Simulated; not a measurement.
# Se: energies, forces and stress near the listed structure, part 2 of 2

A set of self-consistent runs on Se under swapped elements, distortions that keep the symmetry, to map its energy surface near the listed cell.

DFT PBEsol, scalar-relativistic, plane waves, PAW. Earlier steps stand in the parts before.

## Step 4: One element swapped, cell strained: Se → O

Input file input.yaml:

```yaml
crystal:
  lattice:
    - [-1.2881970723, 1.2881970723, 1.2881970723]
    - [1.2881970723, -1.2881970723, 1.2881970723]
    - [1.2881970723, 1.2881970723, -1.2881970723]
  atoms:
    - { symbol: O, position: [0.0, 0.0, 0.0] }
basis:
  ecutwfc: 420
kpoints:
  mp_grid: { grid: [22, 22, 22] }
hamiltonian:
  xc: pbesol
scf:
  occupations: { method: gaussian, width: 0.1 }
output:
  forces: true
  stress: true
  eigenvalues: true
```

Started as:

```sh
$ dft run input.yaml --threads 1 --pin off --max-ram 1331MiB --backend cpu --events-out ev --progress --plain --runs-dir out
```

The log of the run:

```text
Warning: RAYON_NUM_THREADS=1 ignored (pool sized by the plan → 1); use --threads N
Engine: dft, x86_64-unknown-linux-gnu
Pseudopotentials: kind: paw
Pseudopotential: O, paw, valence charge 6, recommended cutoff 420 eV (normal), O.paw
Functional definition: PBEsol
  exchange = pbesol_x
  correlation = pbesol_c
Crystal: 1 atoms, lattice volume = 8.551 Å³
Basis set: ecut = 420 eV, 177 PW (Γ), exchange–correlation on 30×30×30 points (8 copies of the dense FFT grid, shifted against one another)
Bands: 7, of which v1, the nominal top of the filled ones, is band 3 counted from 1 (2 counted from 0)
Symmetry: 48 space group operations
Space group: Im-3m (ITA 229), of the structure as read, at distance tolerance 2.0e-5 Å
k-points: 328 of 10648
Non-local potential: O, projectors of the file, l = 0: 2, l = 1: 2, l = 2: 1
PAW form: soft (Blöchl's): semilocal exchange-correlation on the pseudo side does not see the compensation charge
PAW frozen core: O, regenerated for the run's functional, and the local potential with it (the file was generated under x = pbe(κ = 0.804, μ = 0.2195149727645171), c = pbe(β = 0.06672455060314922))
PAW one-centre angular grid: O, 110 points (default); XC on 64 Gauss nodes
Initial density: superposition of atomic densities (neutral atoms: chi_scale 0, normalization atom), corrected by the library's trained network
Initial wavefunctions: pseudopotential atomic-orbital guess
Functional: x = pbesol(κ = 0.804, μ = 0.12345679012345678), c = pbesol(β = 0.046)
SCF iter   1: F=—  HF=-555.810960 eV  |F-HF|=—  |Δ(HF+E_count)|=         —  Δρ=1.30e-2  dr2=8.36e-3  ethr=1.77e-3  ⟨swp⟩=5.0  Hψ=15981  notcnv=0
preconditioner: auto → none  [metal: Δε(μ)=0.014 eV  Ē_g=25.243 eV  σ=0.100 eV  W_gap=0.08  n_scr=0 (ndim 8)  ℏωp=31.1 eV  f_vac=0.000  D(μ)=1.32/eV (n_scr^D=18)]
SCF iter   2: F=—  HF=-555.807254 eV  |F-HF|=—  |Δ(HF+E_count)|=   3.71e-3  Δρ=2.48e-3  dr2=3.29e-4  ethr=1.39e-4  ⟨swp⟩=1.8  Hψ=5446  notcnv=0
SCF iter   3: F=—  HF=-555.807189 eV  |F-HF|=—  |Δ(HF+E_count)|=   6.49e-5  Δρ=5.19e-4  dr2=4.45e-6  ethr=5.48e-6  ⟨swp⟩=2.3  Hψ=3180  notcnv=0  defer=1
SCF iter   4: F=—  HF=-555.807199 eV  |F-HF|=—  |Δ(HF+E_count)|=   1.02e-5  Δρ=1.76e-4  dr2=1.60e-6  ethr=7.42e-8  ⟨swp⟩=2.2  Hψ=3225  notcnv=0  defer=1
iter 5 did not close the SCF: its close was put off for the readings that it lacked (scf_convergence_deferred on its scf_iter line)
SCF iter   5: F=-555.807198 eV  HF=-555.807198 eV  |F-HF|=1.23e-8  |Δ(HF+E_count)|=   6.19e-7  Δρ=1.78e-5  dr2=1.76e-8  ethr=2.67e-8  ⟨swp⟩=2.1  Hψ=3129  notcnv=0  defer=1
SCF iter   6: F=-555.807198 eV  HF=-555.807198 eV  |F-HF|=3.45e-10  |Δ(HF+E_count)|=   6.28e-9  Δρ=2.94e-6  dr2=4.55e-10  ethr=2.93e-10  ⟨swp⟩=1.4  Hψ=7118  notcnv=0
SCF 1 converged in 6 iterations: F = -555.807198 eV  dr2 = 4.55e-10
SCF converged after 6 iterations
Free energy (F): -555.807198 eV
Harris-Foulkes:  -555.807198 eV  (|F-HF|=3.45e-10)
Internal energy: -555.800529 eV  (E = F + TS)
E sigma→0 (E₀):  -555.803864 eV
Entropy (-TS):   -0.006669 eV (-6.669 meV/atom)
Fermi energy:    3.802551 eV
--- Per-component energies (eV) ---
  E_band       = -20.974393
  E_kinetic    = 164.419982
  E_local      = -254.786723  (includes V_loc(G=0)·N_el)
  E_nonlocal   = 48.707919
  E_hartree    = 71.161485
  E_xc         = -69.760501
  E_vxc        = -89.365315  (∫ρ·V_xc dr)
  E_paw        = -149.461249  (= ΣΔE_a)
  E_vpaw       = -32.275558  (= ΣTr[D̂ρ^β])
  E_aug_tail   = 0.001975  (compensation charges beyond the density's cutoff)
  E_ewald      = -366.118705
  E_core_change = 0.035288  (= ΣΔE_core)
  E_smearing   = -0.006669  (= −TS)
  E_closure    = 0.000000  (closes the sum)
  Σ components = -555.807198   (vs F -555.807198, Δ=0.00e0)
--- Forces (eV/Å), atoms counted from 1 ---
  atom   1  O      0.00000000     0.00000000    -0.00000000
  max |Σ_I F_I| component: 2.18e-32 eV/Å
--- Stress (GPa, compression-positive) ---
      -19.887991       0.000000      -0.000000
        0.000000     -19.887991      -0.000000
       -0.000000      -0.000000     -19.887991
  P = ⅓ Tr σ = -19.8880 GPa (-198.880 kbar)
--- Band table (eV; the first three rows and the last of 328) ---
  k-point 0: bands = ["-16.6090", "5.4452", "5.4452", "5.4452", "20.6911", "38.6070", "38.6070"]
  k-point 1: bands = ["-16.5513", "5.2916", "5.4042", "5.4394", "20.8114", "37.9686", "38.0433"]
  k-point 2: bands = ["-16.3795", "4.8495", "5.2869", "5.4245", "21.1508", "36.0926", "36.8458"]
  k-point 327: bands = ["-10.3131", "1.1467", "1.1467", "1.1467", "20.8288", "20.8288", "37.8138"]
```

It took 4.4 s on 1 thread of an x86-64 CPU, shared host; peak memory 0.29 GiB.

## Step 5: A distortion that keeps the symmetry

What differs from the listed cell: strain xx, yy, zz, yz, xz, xy = +2.8, +2.8, +2.8, +0.0, +0.0, +0.0 %.

Input file input.yaml:

```yaml
crystal:
  lattice:
    - [-1.7518265556, 1.7518265556, 1.7518265556]
    - [1.7518265556, -1.7518265556, 1.7518265556]
    - [1.7518265556, 1.7518265556, -1.7518265556]
  atoms:
    - { symbol: Se, position: [0.0, 0.0, 0.0] }
basis:
  ecutwfc: 420
kpoints:
  mp_grid: { grid: [18, 18, 18] }
hamiltonian:
  xc: pbesol
scf:
  occupations: { method: gaussian, width: 0.1 }
output:
  forces: true
  stress: true
  eigenvalues: true
```

Started as:

```sh
$ dft run input.yaml --threads 1 --pin off --max-ram 1331MiB --backend cpu --events-out ev --progress --plain --runs-dir out
```

The log of the run:

```text
Warning: RAYON_NUM_THREADS=1 ignored (pool sized by the plan → 1); use --threads N
[... 6 set-up lines as earlier in the session ...]
Crystal: 1 atoms, lattice volume = 21.505 Å³
Basis set: ecut = 420 eV, 429 PW (Γ), exchange–correlation on 48×48×48 points (8 copies of the dense FFT grid, shifted against one another)
Bands: 12, of which v1, the nominal top of the filled ones, is band 8 counted from 1 (7 counted from 0)
[... 2 set-up lines as earlier in the session ...]
k-points: 195 of 5832
[... 7 set-up lines as earlier in the session ...]
SCF iter   1: F=—  HF=-5423.693688 eV  |F-HF|=—  |Δ(HF+E_count)|=         —  Δρ=1.56e-3  dr2=3.14e-4  ethr=1.77e-3  ⟨swp⟩=5.1  Hψ=13847  notcnv=0
preconditioner: auto → Kerker (q_TF=auto, 2.597 Å⁻¹)  [metal: Δε(μ)=0.043 eV  Ē_g=14.584 eV  σ=0.100 eV  W_gap=0.23  n_scr=12 (ndim 8)  ℏωp=19.6 eV  f_vac=0.000  D(μ)=0.63/eV (n_scr^D=0)]
SCF iter   2: F=—  HF=-5423.693490 eV  |F-HF|=—  |Δ(HF+E_count)|=   1.98e-4  Δρ=1.08e-3  dr2=1.84e-4  ethr=1.96e-6  ⟨swp⟩=2.0  Hψ=5454  notcnv=0
SCF iter   3: F=—  HF=-5423.693548 eV  |F-HF|=—  |Δ(HF+E_count)|=   5.86e-5  Δρ=4.72e-4  dr2=3.80e-5  ethr=1.15e-6  ⟨swp⟩=2.4  Hψ=3876  notcnv=0
SCF iter   4: F=—  HF=-5423.693562 eV  |F-HF|=—  |Δ(HF+E_count)|=   1.35e-5  Δρ=1.03e-4  dr2=3.08e-6  ethr=2.37e-7  ⟨swp⟩=2.0  Hψ=3870  notcnv=0
iter 5 did not close the SCF: its close was put off for the readings that it lacked (scf_convergence_deferred on its scf_iter line)
SCF iter   5: F=-5423.693560 eV  HF=-5423.693560 eV  |F-HF|=3.00e-8  |Δ(HF+E_count)|=   1.56e-6  Δρ=3.09e-5  dr2=9.33e-8  ethr=1.93e-8  ⟨swp⟩=2.0  Hψ=3870  notcnv=0
SCF iter   6: F=-5423.693560 eV  HF=-5423.693560 eV  |F-HF|=2.35e-10  |Δ(HF+E_count)|=   4.07e-8  Δρ=3.48e-6  dr2=2.10e-9  ethr=5.83e-10  ⟨swp⟩=2.4  Hψ=8878  notcnv=0
SCF 1 converged in 6 iterations: F = -5423.693560 eV  dr2 = 2.10e-9
SCF converged after 6 iterations
Free energy (F): -5423.693560 eV
Harris-Foulkes:  -5423.693560 eV  (|F-HF|=2.35e-10)
Internal energy: -5423.690429 eV  (E = F + TS)
E sigma→0 (E₀):  -5423.691994 eV
Entropy (-TS):   -0.003131 eV (-3.131 meV/atom)
Fermi energy:    10.104747 eV
--- Per-component energies (eV) ---
  E_band       = -359.928581
  E_kinetic    = 115.524841
  E_local      = -2124.099726  (includes V_loc(G=0)·N_el)
  E_nonlocal   = -590.884917
  E_hartree    = 1060.262645
  E_xc         = -102.037220
  E_vxc        = -96.396955  (∫ρ·V_xc dr)
  E_paw        = -1868.985012  (= ΣΔE_a)
  E_vpaw       = 215.401802  (= ΣTr[D̂ρ^β])
  E_aug_tail   = -0.000591  (compensation charges beyond the density's cutoff)
  E_ewald      = -1914.478899
  E_core_change = 1.008450  (= ΣΔE_core)
  E_smearing   = -0.003131  (= −TS)
  E_closure    = 0.000000  (closes the sum)
  Σ components = -5423.693560   (vs F -5423.693560, Δ=0.00e0)
--- Forces (eV/Å), atoms counted from 1 ---
  atom   1  Se     0.00000000     0.00000000    -0.00000000
  max |Σ_I F_I| component: 5.59e-31 eV/Å
--- Stress (GPa, compression-positive) ---
       -7.395943      -0.000000       0.000000
        0.000000      -7.395943      -0.000000
       -0.000000       0.000000      -7.395943
  P = ⅓ Tr σ = -7.3959 GPa (-73.959 kbar)
--- Band table (eV; the first three rows and the last of 195) ---
  k-point 0: bands = ["-38.3127", "-38.3127", "-38.3127", "-38.3069", "-38.3069", "-5.5887", "12.7602", "12.7602", "12.7602", "20.3448", "22.4172", "22.4172"]
  k-point 1: bands = ["-38.3128", "-38.3125", "-38.3123", "-38.3070", "-38.3070", "-5.5282", "12.3631", "12.6375", "12.7390", "20.6267", "22.1331", "22.3016"]
  k-point 2: bands = ["-38.3129", "-38.3121", "-38.3112", "-38.3072", "-38.3070", "-5.3482", "11.3605", "12.3101", "12.6772", "20.7755", "21.4935", "22.3330"]
  k-point 194: bands = ["-38.3136", "-38.3136", "-38.3006", "-38.3006", "-38.3006", "-0.4146", "7.0471", "7.0471", "7.0471", "14.3184", "14.3184", "32.2590"]
```

Wall time 6.6 s (1 thread of an x86-64 CPU, shared host); peak memory 0.35 GiB.

## Step 6: Variant: ecutwfc 51.4 Ry, chi_scale 0.0, n_extra_bands 8

input.yaml, as its differences from that of step 5:

```diff
@@ -8,3 +8,3 @@
 basis:
-  ecutwfc: 420
+  ecutwfc: "51.4 Ry"
 kpoints:
@@ -15,5 +15,7 @@
   occupations: { method: gaussian, width: 0.1 }
+  initial_density: { chi_scale: 0.0 }
+  n_extra_bands: 8
 output:
   forces: true
+  eigenvalues: true
   stress: true
-  eigenvalues: true
```

Started as:

```sh
$ dft run input.yaml --threads 1 --pin off --max-ram 1331MiB --backend cpu --events-out ev --progress --plain --runs-dir out
```

The log of the run:

```text
Warning: RAYON_NUM_THREADS=1 ignored (pool sized by the plan → 1); use --threads N
scf.n_extra_bands = 8 over 8 filled bands (N_el = 16.0): the run solves 16 bands
[... 6 set-up lines as earlier in the session ...]
Crystal: 1 atoms, lattice volume = 21.505 Å³
Basis set: ecut = 699.3326265218916 eV, 935 PW (Γ), exchange–correlation on 54×54×54 points (8 copies of the dense FFT grid, shifted against one another)
Bands: 16, of which v1, the nominal top of the filled ones, is band 8 counted from 1 (7 counted from 0)
[... 2 set-up lines as earlier in the session ...]
k-points: 195 of 5832
[... 4 set-up lines as earlier in the session ...]
Initial density: superposition of atomic densities (chi_scale 0, normalization cell)
[... 2 set-up lines as earlier in the session ...]
SCF iter   1: F=—  HF=-5423.699179 eV  |F-HF|=—  |Δ(HF+E_count)|=         —  Δρ=1.14e-2  dr2=2.38e-2  ethr=3.10e-3  ⟨swp⟩=5.6  Hψ=16677  notcnv=0  defer=41
preconditioner: auto → Kerker (q_TF=auto, 2.597 Å⁻¹)  [metal: Δε(μ)=0.008 eV  Ē_g=20.176 eV  σ=0.100 eV  W_gap=0.04  n_scr=12 (ndim 8)  ℏωp=19.6 eV  f_vac=0.000  D(μ)=0.64/eV (n_scr^D=0)]
SCF iter   2: F=—  HF=-5423.696087 eV  |F-HF|=—  |Δ(HF+E_count)|=   3.09e-3  Δρ=7.35e-3  dr2=1.02e-2  ethr=1.49e-4  ⟨swp⟩=2.0  Hψ=5529  notcnv=0  defer=294
SCF iter   3: F=—  HF=-5423.694431 eV  |F-HF|=—  |Δ(HF+E_count)|=   1.66e-3  Δρ=1.24e-3  dr2=3.24e-4  ethr=6.37e-5  ⟨swp⟩=2.8  Hψ=4151  notcnv=0  defer=294
SCF iter   4: F=—  HF=-5423.694294 eV  |F-HF|=—  |Δ(HF+E_count)|=   1.37e-4  Δρ=4.56e-4  dr2=1.16e-5  ethr=2.02e-6  ⟨swp⟩=2.0  Hψ=4588  notcnv=0  defer=294
SCF iter   5: F=—  HF=-5423.694292 eV  |F-HF|=—  |Δ(HF+E_count)|=   2.71e-6  Δρ=7.29e-5  dr2=1.48e-6  ethr=7.25e-8  ⟨swp⟩=2.0  Hψ=4227  notcnv=0  defer=294
SCF iter   6: F=-5423.694291 eV  HF=-5423.694291 eV  |F-HF|=7.69e-9  |Δ(HF+E_count)|=   7.95e-7  Δρ=1.68e-5  dr2=5.55e-8  ethr=6.25e-10  ⟨swp⟩=5.9  Hψ=14483  notcnv=0
SCF 1 converged in 6 iterations: F = -5423.694291 eV  dr2 = 5.55e-8
SCF converged after 6 iterations
Free energy (F): -5423.694291 eV
Harris-Foulkes:  -5423.694291 eV  (|F-HF|=7.69e-9)
Internal energy: -5423.691159 eV  (E = F + TS)
E sigma→0 (E₀):  -5423.692725 eV
Entropy (-TS):   -0.003132 eV (-3.132 meV/atom)
Fermi energy:    10.104611 eV
--- Per-component energies (eV) ---
  E_band       = -359.968590
  E_kinetic    = 115.511395
  E_local      = -2124.124512  (includes V_loc(G=0)·N_el)
  E_nonlocal   = -590.814516
  E_hartree    = 1060.288884
  E_xc         = -102.035057
  E_vxc        = -96.394372  (∫ρ·V_xc dr)
  E_paw        = -1869.046845  (= ΣΔE_a)
  E_vpaw       = 215.268264  (= ΣTr[D̂ρ^β])
  E_aug_tail   = -0.000060  (compensation charges beyond the density's cutoff)
  E_ewald      = -1914.478899
  E_core_change = 1.008450  (= ΣΔE_core)
  E_smearing   = -0.003132  (= −TS)
  E_closure    = 0.000000  (closes the sum)
  Σ components = -5423.694291   (vs F -5423.694291, Δ=0.00e0)
--- Forces (eV/Å), atoms counted from 1 ---
  atom   1  Se     0.00000000    -0.00000000     0.00000000
  max |Σ_I F_I| component: 2.43e-30 eV/Å
--- Stress (GPa, compression-positive) ---
       -7.399341      -0.000000      -0.000000
        0.000000      -7.399341      -0.000000
        0.000000      -0.000000      -7.399341
  P = ⅓ Tr σ = -7.3993 GPa (-73.993 kbar)
--- Band table (eV; the first three rows and the last of 195) ---
  k-point 0: bands = ["-38.3167", "-38.3167", "-38.3167", "-38.3109", "-38.3109", "-5.5886", "12.7601", "12.7601", "12.7601", "20.3442", "22.4158", "22.4158", "22.4158", "25.3002", "25.3002", "26.9459"]
  k-point 1: bands = ["-38.3167", "-38.3165", "-38.3163", "-38.3110", "-38.3109", "-5.5281", "12.3630", "12.6374", "12.7389", "20.6260", "22.1316", "22.3001", "22.6783", "24.5920", "25.0339", "27.3761"]
  k-point 2: bands = ["-38.3169", "-38.3161", "-38.3151", "-38.3112", "-38.3110", "-5.3481", "11.3603", "12.3101", "12.6772", "20.7746", "21.4922", "22.3321", "23.4250", "24.2658", "24.6520", "28.4535"]
  k-point 194: bands = ["-38.3176", "-38.3176", "-38.3046", "-38.3046", "-38.3046", "-0.4146", "7.0470", "7.0470", "7.0470", "14.3176", "14.3176", "32.2588", "32.2588", "32.2588", "32.5380", "32.5380"]
```

Run time: 14 s. Hardware: 1 thread of an x86-64 CPU, shared host; peak memory 0.4 GiB.

| run | ending | energy change | pressure (GPa) | gap (eV) | force (eV/Å) | cycles | time |
| --- | --- | --- | --- | --- | --- | --- | --- |
| step 5 | converged | 0 | -7.4 | 0.00 | 0.00 | 6 | 6.6 s |
| variant | converged | -0.7 meV/atom | -7.4 | 0.00 | 0.00 | 6 | 14 s |

Changing the cutoff, start and band count moves the energy by -0.7 meV/atom. More plane waves (699.333 against 420 eV) lower the energy, so the reference carries about that much basis error. Cost: 14 s against 6.6 s.

## Step 7: All points side by side

What follows sums up all 2 parts.

```
step                                        case  energy (meV/atom)  pressure (GPa)  largest force (eV/Å)  gap on the mesh (eV)
   2        a distortion that keeps the symmetry               +0.0            -7.1                  0.00                  0.00
   4  one element swapped, cell strained: Se → O                n/a           -19.9                  0.00                  0.00
   5        a distortion that keeps the symmetry               +6.6            -7.4                  0.00                  0.00
```

Energies are counted from step 2, with the smearing taken to zero. Other atoms or functionals have another zero of energy (n/a). A gap of 0.00 means none on the mesh at this level.

What this shows: The distorted cells of the listed formula and level show no gap on the mesh. 
